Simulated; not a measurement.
# C3H11N3OW: one molecule under many settings

How do the results and run time of C3H11N3OW respond when the settings are drawn wide?

Program: an electronic-structure code, Gaussian basis. Level of theory: the settings change from run to run. These are calculated values, not measurements.

**1. The relaxed structure**

The geometry comes from an earlier relaxation with PBE0-D4 in a triple-zeta def2 set; it is a stationary point, not always the lowest conformer. W takes a core potential in def2 sets; no spin-orbit term is included.

SMILES `C[N]=[W]([NH2])(=[N]C)[O]C`, 19 atoms, charge 0, spin multiplicity 1.

Atoms are counted from 1 here; the program's logs count them from 0.

Bond lengths: C1–N2 1.415 Å, C1–H9 1.096 Å, C1–H10 1.096 Å, C1–H11 1.096 Å, N2–W3 1.756 Å, W3–N4 1.963 Å, W3–N5 1.757 Å, W3–O7 1.900 Å, N4–H12 1.007 Å, N4–H13 1.007 Å, N5–C6 1.418 Å, C6–H14 1.096 Å, C6–H15 1.096 Å, C6–H16 1.096 Å, O7–C8 1.399 Å, C8–H17 1.095 Å, C8–H18 1.096 Å, C8–H19 1.095 Å. Angles: N2–C1–H9 111.0°, N2–C1–H10 110.5°, N2–C1–H11 111.9°, H9–C1–H10 107.5°, H9–C1–H11 108.0°, H10–C1–H11 107.7°, C1–N2–W3 164.7°, N2–W3–N4 106.9°, N2–W3–N5 113.0°, N2–W3–O7 108.9°, N4–W3–N5 106.7°, N4–W3–O7 112.9°, N5–W3–O7 108.6°, W3–N4–H12 123.4°, W3–N4–H13 123.6°, H12–N4–H13 111.1°, W3–N5–C6 160.2°, N5–C6–H14 112.0° and more.

As a file:

```tsv
atom	x (Å)	y (Å)	z (Å)
C1	1.2690	2.7205	0.5043
N2	1.0903	1.3164	0.4960
W3	0.5401	-0.3189	0.1719
N4	2.1152	-1.3516	-0.3827
N5	-0.6115	-0.4050	-1.1520
C6	-1.4379	0.0019	-2.2300
O7	-0.2834	-1.0126	1.7376
C8	-1.4619	-1.7221	1.9902
H9	0.9970	3.1458	1.4774
H10	2.3183	2.9756	0.3147
H11	0.6625	3.2152	-0.2633
H12	2.0912	-2.0582	-1.1004
H13	3.0621	-1.0764	-0.1767
H14	-1.4052	1.0860	-2.3860
H15	-1.1227	-0.4829	-3.1611
H16	-2.4804	-0.2827	-2.0486
H17	-1.2199	-2.6840	2.4544
H18	-2.0286	-1.9107	1.0717
H19	-2.0944	-1.1562	2.6825
```

**2. B97/def2-SVP**

This run has the search for lower states set to light.

in.yaml reads:

```yaml
crystal:
  periodic: [false, false, false]
  atoms:
    - {symbol: C, position_ang: [1.269036, 2.720531, 0.504267]}
    - {symbol: N, position_ang: [1.090342, 1.316388, 0.496007]}
    - {symbol: W, position_ang: [0.540123, -0.318919, 0.171864]}
    - {symbol: N, position_ang: [2.115173, -1.351564, -0.382730]}
    - {symbol: N, position_ang: [-0.611508, -0.404991, -1.151986]}
    - {symbol: C, position_ang: [-1.437913, 0.001881, -2.229986]}
    - {symbol: O, position_ang: [-0.283359, -1.012602, 1.737565]}
    - {symbol: C, position_ang: [-1.461851, -1.722134, 1.990248]}
    - {symbol: H, position_ang: [0.996961, 3.145836, 1.477448]}
    - {symbol: H, position_ang: [2.318341, 2.975638, 0.314741]}
    - {symbol: H, position_ang: [0.662487, 3.215153, -0.263259]}
    - {symbol: H, position_ang: [2.091241, -2.058220, -1.100364]}
    - {symbol: H, position_ang: [3.062119, -1.076405, -0.176733]}
    - {symbol: H, position_ang: [-1.405158, 1.085964, -2.385988]}
    - {symbol: H, position_ang: [-1.122738, -0.482916, -3.161105]}
    - {symbol: H, position_ang: [-2.480390, -0.282721, -2.048570]}
    - {symbol: H, position_ang: [-1.219899, -2.684040, 2.454390]}
    - {symbol: H, position_ang: [-2.028616, -1.910674, 1.071730]}
    - {symbol: H, position_ang: [-2.094392, -1.156215, 2.682479]}
basis:
  gaussian: {orbitals: def2-SVP}
hamiltonian: {xc: {name: B97}}
scf: {lower_state_search: light}
output: {forces: true}
```

The run is started by

```console
> dft run in.yaml --threads 4 --pin off --events-out ev --progress --plain --max-ram 66560MiB --backend cpu
```

Standard output, cut to the lines that bear on the results:

```text
Functional definition: B97
  name "B97"
  cite "Becke, J. Chem. Phys. 107, 8554 (1997) doi:10.1063/1.475007"
[...]
      + integral(e_c_pw_opposite_spin*poly(b97_u_opposite, cos0, cos1, cos2))
1879 factors; integrals over basis functions are off by at most 1.4e-3 eV
[...]
mean field -11625.58268818 eV, -427.2322836878 hartree, gradient 5.3e-5 eV, S^2 0.000000; 0 other end points of the search recorded, 0 dependent functions left out
[...]
reference -11625.58273281 eV, -427.2322853277 hartree; 36, 36 occupied and 149, 149 virtual orbitals, 1879 factors
Total energy: -11625.58273281 eV, -427.2322853277 hartree
Atom 0 at     1.269036     2.720531     0.504267 Å, force    -0.017562    -0.083850     0.004510 eV/Å
Atom 1 at     1.090342     1.316388     0.496007 Å, force     0.137728     0.192740     0.048863 eV/Å
Atom 2 at     0.540123    -0.318919     0.171864 Å, force     0.279915    -0.267242     0.181339 eV/Å
Atom 3 at     2.115173    -1.351564    -0.382730 Å, force    -0.198505     0.097402     0.099869 eV/Å
Atom 4 at    -0.611508    -0.404991    -1.151986 Å, force    -0.156024    -0.111076    -0.179223 eV/Å
Atom 5 at    -1.437913     0.001881    -2.229986 Å, force     0.040476    -0.012095     0.055865 eV/Å
Atom 6 at    -0.283359    -1.012602     1.737565 Å, force    -0.125283    -0.082593     0.257541 eV/Å
Atom 7 at    -1.461851    -1.722134     1.990248 Å, force     0.240446     0.133646     0.041026 eV/Å
Atom 8 at     0.996961     3.145836     1.477448 Å, force    -0.080476     0.186397     0.316246 eV/Å
Atom 9 at     2.318341     2.975638     0.314741 Å, force     0.344027     0.126580    -0.058244 eV/Å
Atom 10 at     0.662487     3.215153    -0.263259 Å, force    -0.190684     0.216913    -0.249708 eV/Å
Atom 11 at     2.091241    -2.058220    -1.100364 Å, force     0.046995    -0.329403    -0.311045 eV/Å
Atom 12 at     3.062119    -1.076405    -0.176733 Å, force     0.446704     0.071754     0.069123 eV/Å
Atom 13 at    -1.405158     1.085964    -2.385988 Å, force    -0.021601     0.373176    -0.096354 eV/Å
Atom 14 at    -1.122738    -0.482916    -3.161105 Å, force     0.074626    -0.146094    -0.337697 eV/Å
Atom 15 at    -2.480390    -0.282721    -2.048570 Å, force    -0.364310    -0.081965     0.023972 eV/Å
Atom 16 at    -1.219899    -2.684040     2.454390 Å, force     0.032772    -0.344472     0.168689 eV/Å
Atom 17 at    -2.028616    -1.910674     1.071730 Å, force    -0.230559    -0.092835    -0.280533 eV/Å
Atom 18 at    -2.094392    -1.156215     2.682479 Å, force    -0.258682     0.153017     0.245764 eV/Å
Dipole moment:    -0.026598    -0.042418    -0.288777 e Å
```

Wall time 7.5 s (4 threads of AMD EPYC 7R13, shared host); peak memory 0.71 GiB.

Largest force 0.458 eV/Å, dipole 1.41 D.

**3. wB97X-V/def2-SVPD**

Set apart from the defaults: atoms shaken by 0.15 Å, the search for lower states set to full.

in.yaml reads:

```yaml
crystal:
  periodic: [false, false, false]
  atoms:
    - {symbol: C, position_ang: [1.203501, 2.612111, 0.429961]}
    - {symbol: N, position_ang: [1.097316, 1.426318, 0.352956]}
    - {symbol: W, position_ang: [0.509550, -0.273246, 0.177117]}
    - {symbol: N, position_ang: [1.892122, -1.229043, -0.177752]}
    - {symbol: N, position_ang: [-0.633245, -0.197087, -1.191621]}
    - {symbol: C, position_ang: [-1.982204, 0.252575, -2.129504]}
    - {symbol: O, position_ang: [-0.329491, -0.986483, 1.939300]}
    - {symbol: C, position_ang: [-1.524484, -1.777928, 1.997267]}
    - {symbol: H, position_ang: [0.992027, 3.085332, 1.423516]}
    - {symbol: H, position_ang: [2.482784, 3.090340, 0.106718]}
    - {symbol: H, position_ang: [0.732689, 3.079658, -0.109326]}
    - {symbol: H, position_ang: [2.223785, -2.429010, -1.193724]}
    - {symbol: H, position_ang: [2.747908, -0.990915, -0.366641]}
    - {symbol: H, position_ang: [-1.301396, 1.283445, -2.201660]}
    - {symbol: H, position_ang: [-1.028642, -0.586420, -2.810584]}
    - {symbol: H, position_ang: [-2.413868, -0.334654, -2.215471]}
    - {symbol: H, position_ang: [-1.230306, -2.759957, 2.501297]}
    - {symbol: H, position_ang: [-2.229873, -1.656533, 1.232303]}
    - {symbol: H, position_ang: [-2.248234, -1.131253, 2.803699]}
basis:
  gaussian: {orbitals: def2-SVPD}
hamiltonian: {xc: {name: wB97X-V}}
scf: {lower_state_search: full}
```

Same command.

Standard output, cut to the lines that bear on the results:

```text
Functional definition: wB97X-V
  name "wB97X-V"
  cite "Mardirossian & Head-Gordon, Phys. Chem. Chem. Phys. 16, 9904 (2014) doi:10.1039/C3CP54374A"
  cite "Becke, J. Chem. Phys. 107, 8554 (1997) doi:10.1063/1.475007"
  cite "Vydrov & Van Voorhis, J. Chem. Phys. 133, 244103 (2010) doi:10.1063/1.3521275"
[...]
      + integral(e_c_pw_opposite_spin*poly(b97_u_opposite, cos0, cos1)) + vv10(b, c)
2252 factors; their error is unknown
852 factors; integrals over basis functions are off by at most 7.2e-6 eV
[...]
mean field -11605.27303488 eV, -426.4859176952 hartree, gradient 7.6e-5 eV, S^2 0.000000; 3 other end points of the search recorded, 0 dependent functions left out
reference -11605.27303127 eV, -426.4859175627 hartree; 36, 36 occupied and 230, 230 virtual orbitals, 2252 factors
Total energy: -11605.27303127 eV, -426.4859175627 hartree
```

Run time: 38 s. Hardware: 4 threads of AMD EPYC 7R13, shared host; peak memory 1.7 GiB.

**4. B97/def2-TZVPD**

Set apart from the defaults: multiplicity 3.

in.yaml reads:

```yaml
crystal:
  periodic: [false, false, false]
  atoms:
    - {symbol: C, position_ang: [1.269036, 2.720531, 0.504267]}
    - {symbol: N, position_ang: [1.090342, 1.316388, 0.496007]}
    - {symbol: W, position_ang: [0.540123, -0.318919, 0.171864]}
    - {symbol: N, position_ang: [2.115173, -1.351564, -0.382730]}
    - {symbol: N, position_ang: [-0.611508, -0.404991, -1.151986]}
    - {symbol: C, position_ang: [-1.437913, 0.001881, -2.229986]}
    - {symbol: O, position_ang: [-0.283359, -1.012602, 1.737565]}
    - {symbol: C, position_ang: [-1.461851, -1.722134, 1.990248]}
    - {symbol: H, position_ang: [0.996961, 3.145836, 1.477448]}
    - {symbol: H, position_ang: [2.318341, 2.975638, 0.314741]}
    - {symbol: H, position_ang: [0.662487, 3.215153, -0.263259]}
    - {symbol: H, position_ang: [2.091241, -2.058220, -1.100364]}
    - {symbol: H, position_ang: [3.062119, -1.076405, -0.176733]}
    - {symbol: H, position_ang: [-1.405158, 1.085964, -2.385988]}
    - {symbol: H, position_ang: [-1.122738, -0.482916, -3.161105]}
    - {symbol: H, position_ang: [-2.480390, -0.282721, -2.048570]}
    - {symbol: H, position_ang: [-1.219899, -2.684040, 2.454390]}
    - {symbol: H, position_ang: [-2.028616, -1.910674, 1.071730]}
    - {symbol: H, position_ang: [-2.094392, -1.156215, 2.682479]}
basis:
  gaussian: {orbitals: def2-TZVPD}
magnetization: {spin_polarized: true, initial_magnetization: 2}
hamiltonian: {xc: {name: B97}}
output: {forces: true}
```

The run is started by

```console
> dft run in.yaml --threads 4 --pin off --events-out ev --progress --plain --max-ram 66560MiB --backend cuda --devices 0, --max-vram 37GiB
```

Standard output, cut to the lines that bear on the results:

```text
Functional definition: B97
  name "B97"
  cite "Becke, J. Chem. Phys. 107, 8554 (1997) doi:10.1063/1.475007"
[...]
      + integral(e_c_pw_opposite_spin*poly(b97_u_opposite, cos0, cos1, cos2))
2197 factors; their error is unknown
[...]
mean field -11632.99894641 eV, -427.5048261505 hartree, gradient 5.0e-6 eV, S^2 2.010517; 9 other end points of the search recorded, 0 dependent functions left out
[...]
reference -11632.99901230 eV, -427.5048285722 hartree; 37, 35 occupied and 367, 369 virtual orbitals, 2197 factors
Total energy: -11632.99901230 eV, -427.5048285722 hartree
Atom 0 at     1.269036     2.720531     0.504267 Å, force     0.063550    -0.388413    -0.097150 eV/Å
Atom 1 at     1.090342     1.316388     0.496007 Å, force     1.404121     5.323591     0.001711 eV/Å
Atom 2 at     0.540123    -0.318919     0.171864 Å, force     1.850630    -5.567877     3.382202 eV/Å
[...]
Atom 9 at     2.318341     2.975638     0.314741 Å, force     0.202013     0.139223     0.097148 eV/Å
Atom 10 at     0.662487     3.215153    -0.263259 Å, force    -0.140937     0.020882     0.030844 eV/Å
Atom 11 at     2.091241    -2.058220    -1.100364 Å, force     0.103534    -0.343443    -0.221924 eV/Å
Atom 12 at     3.062119    -1.076405    -0.176733 Å, force     0.322866    -0.118589     0.139765 eV/Å
Atom 13 at    -1.405158     1.085964    -2.385988 Å, force     0.100028     0.074930    -0.040017 eV/Å
Atom 14 at    -1.122738    -0.482916    -3.161105 Å, force    -0.017117    -0.010545    -0.368829 eV/Å
Atom 15 at    -2.480390    -0.282721    -2.048570 Å, force    -0.181741    -0.059500    -0.076716 eV/Å
Atom 16 at    -1.219899    -2.684040     2.454390 Å, force    -0.031326    -0.071734     0.049474 eV/Å
Atom 17 at    -2.028616    -1.910674     1.071730 Å, force    -0.068963     0.006204    -0.039186 eV/Å
Atom 18 at    -2.094392    -1.156215     2.682479 Å, force    -0.019693     0.050876     0.035539 eV/Å
Dipole moment:    -0.064865     0.148181    -0.168832 e Å
```

Wall time 32 s (1 × H100 (card shared with other runs) with 4 threads of AMD EPYC 7R13, shared host); peak host memory 1.3 GiB.

Largest force 6.772 eV/Å, dipole 1.12 D, ⟨S²⟩ 2.011.

**5. PBE0/def2-mTZVP**

This run has charge +1, multiplicity 2, D3(BJ) dispersion.

Changes to in.yaml since step 4:

```diff
@@ -23,5 +23,6 @@
 basis:
-  gaussian: {orbitals: def2-TZVPD}
-magnetization: {spin_polarized: true, initial_magnetization: 2}
-hamiltonian: {xc: {name: B97}}
+  gaussian: {orbitals: def2-mTZVP}
+total_charge: 1
+magnetization: {spin_polarized: true, initial_magnetization: 1}
+hamiltonian: {xc: {name: PBE0}, dispersion: d3bj}
 output: {forces: true}
```

The run is started by

```console
> dft run in.yaml --threads 4 --pin off --events-out ev --progress --plain --max-ram 66560MiB --backend cpu
```

Standard output, cut to the lines that bear on the results:

```text
Functional definition: PBE0
  name "PBE0"
  cite "Adamo & Barone, J. Chem. Phys. 110, 6158 (1999) doi:10.1063/1.478522"
  cite "Perdew, Burke & Ernzerhof, Phys. Rev. Lett. 77, 3865 (1996) doi:10.1103/PhysRevLett.77.3865"
  parent pbe
[...]
2012 factors; integrals over basis functions are off by at most 1.2e-3 eV
[...]
mean field -11618.76690381 eV, -426.9818082318 hartree, gradient 7.8e-7 eV, S^2 0.787044; 6 other end points of the search recorded, 0 dependent functions left out
[...]
reference -11618.76694526 eV, -426.9818097551 hartree; 36, 35 occupied and 171, 172 virtual orbitals, 2012 factors
Total energy: -11619.17857903 eV, -426.9969370171 hartree
Atom 0 at     1.269036     2.720531     0.504267 Å, force     0.118437    -0.061025    -0.216595 eV/Å
Atom 1 at     1.090342     1.316388     0.496007 Å, force     0.947975     2.832297    -0.036775 eV/Å
[...]
Atom 9 at     2.318341     2.975638     0.314741 Å, force     0.001246    -0.149962     0.186244 eV/Å
Atom 10 at     0.662487     3.215153    -0.263259 Å, force    -0.161198    -0.129700     0.126501 eV/Å
Atom 11 at     2.091241    -2.058220    -1.100364 Å, force    -0.017935    -0.301448    -0.106786 eV/Å
Atom 12 at     3.062119    -1.076405    -0.176733 Å, force     0.259627     0.002542     0.174710 eV/Å
Atom 13 at    -1.405158     1.085964    -2.385988 Å, force     0.156284    -0.060077     0.049314 eV/Å
Atom 14 at    -1.122738    -0.482916    -3.161105 Å, force     0.064870    -0.009112     0.035378 eV/Å
Atom 15 at    -2.480390    -0.282721    -2.048570 Å, force     0.114726    -0.076287     0.035331 eV/Å
Atom 16 at    -1.219899    -2.684040     2.454390 Å, force     0.059686     0.142068     0.006529 eV/Å
Atom 17 at    -2.028616    -1.910674     1.071730 Å, force     0.039046     0.116151     0.038720 eV/Å
Atom 18 at    -2.094392    -1.156215     2.682479 Å, force     0.118549     0.061176    -0.022077 eV/Å
Dipole moment:    -0.072782     0.322707    -0.332986 e Å
```

It took 23 s on 4 threads of AMD EPYC 7R13, shared host; peak memory 0.95 GiB.

Largest force 3.549 eV/Å, ⟨S²⟩ 0.787.

(Part 1 of 2 ends here.)
